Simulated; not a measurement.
# Mg: elastic constants

Aim: the elastic tensor from the stress of slightly strained cells, and the moduli that follow. Runs: cell and atoms relaxed (PAW); reference run (PAW); cell relaxed at 20 GPa (PAW); at 20 GPa (PAW); strain amplitude 0.08 (PAW).

Method: DFT LDA, frozen-core PAW, scalar-relativistic unless said.

## Step 1: The system as given

It takes space group P6_3/mmc (No. 194, hexagonal). Conventional cell: a = 3.209 Å, b = 3.209 Å, c = 5.210 Å, α = 90.00°, β = 90.00°, γ = 120.00°. Around Mg (site symmetry -6m2) lie 12 Mg at 3.20 to 3.21 Å.

Structure file:

```xyz
2
Lattice="3.2093 0.0000 0.0000 -1.6047 2.7793 0.0000 0.0000 0.0000 5.2103" Properties=species:S:1:pos:R:3 pbc="T T T"
Mg    0.0000    1.8529    1.3026
Mg    1.6047    0.9264    3.9077
```

Cartesian axes are those of the input's lattice vectors. The structure goes back to a database entry.

## Step 2: Cell and atoms relaxed, PAW

Contents of input.yaml:

```yaml
crystal:
  lattice:
    - [3.20930000001, 0.0, 0.0]
    - [-1.60465000001, 2.77933532838, 0.0]
    - [0.0, 0.0, 5.2103]
  atoms:
    - { symbol: Mg, position: [0.333333333333, 0.666666666667, 0.25] }
    - { symbol: Mg, position: [0.666666666667, 0.333333333333, 0.75] }
kpoints:
  mp_grid: { grid: [16, 16, 8] }
scf:
  occupations: { method: fermi_dirac, width: 0.1 }
hamiltonian:
  xc: lda
  pseudopotentials: { kind: paw }
relax:
  f_tol: 0.002
  max_steps: 80
  cell: {}
output:
  forces: true
  stress: true
```

Run with:

```sh
$ dft run input.yaml --threads 1 --pin off --max-ram 2560MiB --backend cpu --events-out ev --progress --plain --runs-dir out
```

## Step 3: Reference run, PAW

Contents of input.yaml:

```yaml
crystal:
  lattice:
    - [3.14004806226, 0.0, 0.0]
    - [-1.57002403113, 2.71936139102, 0.0]
    - [0.0, 0.0, 5.06709727757]
  atoms:
    - { symbol: Mg, position: [0.333333333333, 0.666666666667, 0.25] }
    - { symbol: Mg, position: [0.666666666667, 0.333333333333, 0.75] }
kpoints:
  mp_grid: { grid: [16, 16, 8] }
scf:
  occupations: { method: fermi_dirac, width: 0.1 }
hamiltonian:
  xc: lda
  pseudopotentials: { kind: paw }
elastic:
  mode: relaxed_ion
  stencil: two_point
  amplitude: 0.003
```

## Step 4: Cell relaxed at 20 GPa, PAW

Edit input.yaml of step 3 so:

```diff
@@ -15,5 +15,8 @@
   pseudopotentials: { kind: paw }
-elastic:
-  mode: relaxed_ion
-  stencil: two_point
-  amplitude: 0.003
+relax:
+  f_tol: 0.002
+  max_steps: 80
+  cell: { p_target: 20 }
+output:
+  forces: true
+  stress: true
```

## Step 5: At 20 GPa, PAW

Contents of input.yaml:

```yaml
crystal:
  lattice:
    - [2.85546629953, 0.0, 0.0]
    - [-1.42773314977, 2.47290635504, 0.0]
    - [0.0, 0.0, 4.60190032805]
  atoms:
    - { symbol: Mg, position: [0.333333333333, 0.666666666667, 0.25] }
    - { symbol: Mg, position: [0.666666666667, 0.333333333333, 0.75] }
kpoints:
  mp_grid: { grid: [16, 16, 8] }
scf:
  occupations: { method: fermi_dirac, width: 0.1 }
hamiltonian:
  xc: lda
  pseudopotentials: { kind: paw }
elastic:
  mode: relaxed_ion
  stencil: two_point
  amplitude: 0.003
```

## Step 6: Strain amplitude 0.08, PAW

Edit input.yaml of step 5 so:

```diff
@@ -2,5 +2,5 @@
   lattice:
-    - [2.85546629953, 0.0, 0.0]
-    - [-1.42773314977, 2.47290635504, 0.0]
-    - [0.0, 0.0, 4.60190032805]
+    - [3.14004806226, 0.0, 0.0]
+    - [-1.57002403113, 2.71936139102, 0.0]
+    - [0.0, 0.0, 5.06709727757]
   atoms:
@@ -18,2 +18,2 @@
   stencil: two_point
-  amplitude: 0.003
+  amplitude: 0.08
```

(Steps that only read results are left out.)

**Question.** What will these runs give? Wanted: C11; C12; C13; C33; C44; bulk, shear and Young's modulus; Debye temperature from sound speeds; universal anisotropy index.

**Answer**, as computed:

```
                           quantity           value
                          C11 (PAW)          60 GPa
                          C12 (PAW)          34 GPa
                          C13 (PAW)          25 GPa
                          C33 (PAW)          68 GPa
                          C44 (PAW)          18 GPa
    bulk, shear and Young's modulus  40, 17, 44 GPa
Debye temperature from sound speeds           356 K
         universal anisotropy index            0.21
```

What this shows: All eigenvalues are positive, so the crystal is mechanically stable; by PAW K = 40 and G = 17 GPa, K/G = 2.39, on the ductile side of Pugh's rough line at 1.75, which was drawn for metals. Young's modulus runs from 39 to 55 GPa with direction. A measured bulk modulus of Mg is 32.5 GPa (300 K; powder; quoted in “Thermoelastic equation of state and melting of Mg metal at high pressure and high temperature”, 2019, arxiv:1909.00645); the calculated 40 GPa misses it by +21.9 %. The calculation is for a static lattice at 0 K; heat and zero-point motion mostly soften a crystal. Cautions: frozen-core PAW files fitted under PBE, their cores solved anew for the functional of the run; responses of metals move with mesh and smearing.

**Sources of the measured values.**

Magnesium, hexagonal close-packed (P6₃/mmc)

Q: What is the spacing of the hexagonal planes?
A: STEM fringes in the Mg layers of a Mg/Co multilayer give c/2 = 0.26 ± 0.01 nm, matching bulk Mg [3]. This agrees with the hexagonal close-packed structure but is too coarse to test a computed c.

Q: How stiff is it?
A: Nanoindentation of a diamond-polished polycrystal gives a Young modulus of 38 ± 2 GPa [2], below the usual 45 GPa or so.

Q: How well does it conduct?
A: At room temperature, a film on glass has a resistivity of 5.69 ± 0.06 μΩ cm, above the usual 4.4 μΩ cm or so, probably because of surface oxide or impurities [1]. Phonons and defects supply all of this, so a static, perfect crystal would show none.

Q: What do core-level spectra show?
A: XPS of an argon-sputtered film puts Mg 2p at 48.7 eV [6], a doubtful value about 1 eV below the usual one. In ball-milled Mg(B₃H₈)₂–MgH₂, a small, broad X-ray absorption peak near 1300 eV is assigned to metallic Mg at the surface [5].

Q: How does its deposition compare with sodium's?
A: In tetrahydrofuran, cyclic voltammetry places Mg deposition 0.57 V above that of Na [4], which is not a difference of standard potentials.

Sources

[1] "The highly tunable Mg-Ni-H switchable mirror system" (2005, arXiv:cond-mat/0503147)
[2] "Enhancing Magnesium Bioactivity for Biomedical Applications: Effects of Laser Texturing and Sandblasting on Surface Properties" (2024, doi:10.3390/ma17204978)
[3] "Investigation of the thermal stability of Mg/Co periodic multilayers for EUV applications" (2011, arXiv:1112.1292)
[4] "Magnesium-Sodium Hybrid Battery With High Voltage, Capacity and Cyclability" (2018, doi:10.3389/fchem.2018.00611)
[5] "Thermal Conversion of Unsolvated Mg(B3H8)2 to BH4– in the Presence of MgH2" (2021, doi:10.1021/acsaem.1c00159)
[6] "Destabilized Passivation Layer on Magnesium-Based Intermetallics as Potential Anode Active Materials for Magnesium Ion Batteries" (2019, doi:10.3389/fchem.2019.00007)

“Thermoelastic equation of state and melting of Mg metal at high pressure and high temperature”, 2019, arxiv:1909.00645 quotes, for a powder of Mg at 300 K: bulk modulus 32.5 ± 0.4 GPa.

Wall time of the runs with 2 atoms in the input: LDA relaxation (2 runs), 15 to 19 s each; LDA elastic-constant run (3 runs), 1.9 to 4.3 min each. They ran on one thread of Arm Neoverse V1. Each time covers all that its run computed. The hosts were shared, so the times are rough. The program was a development build.
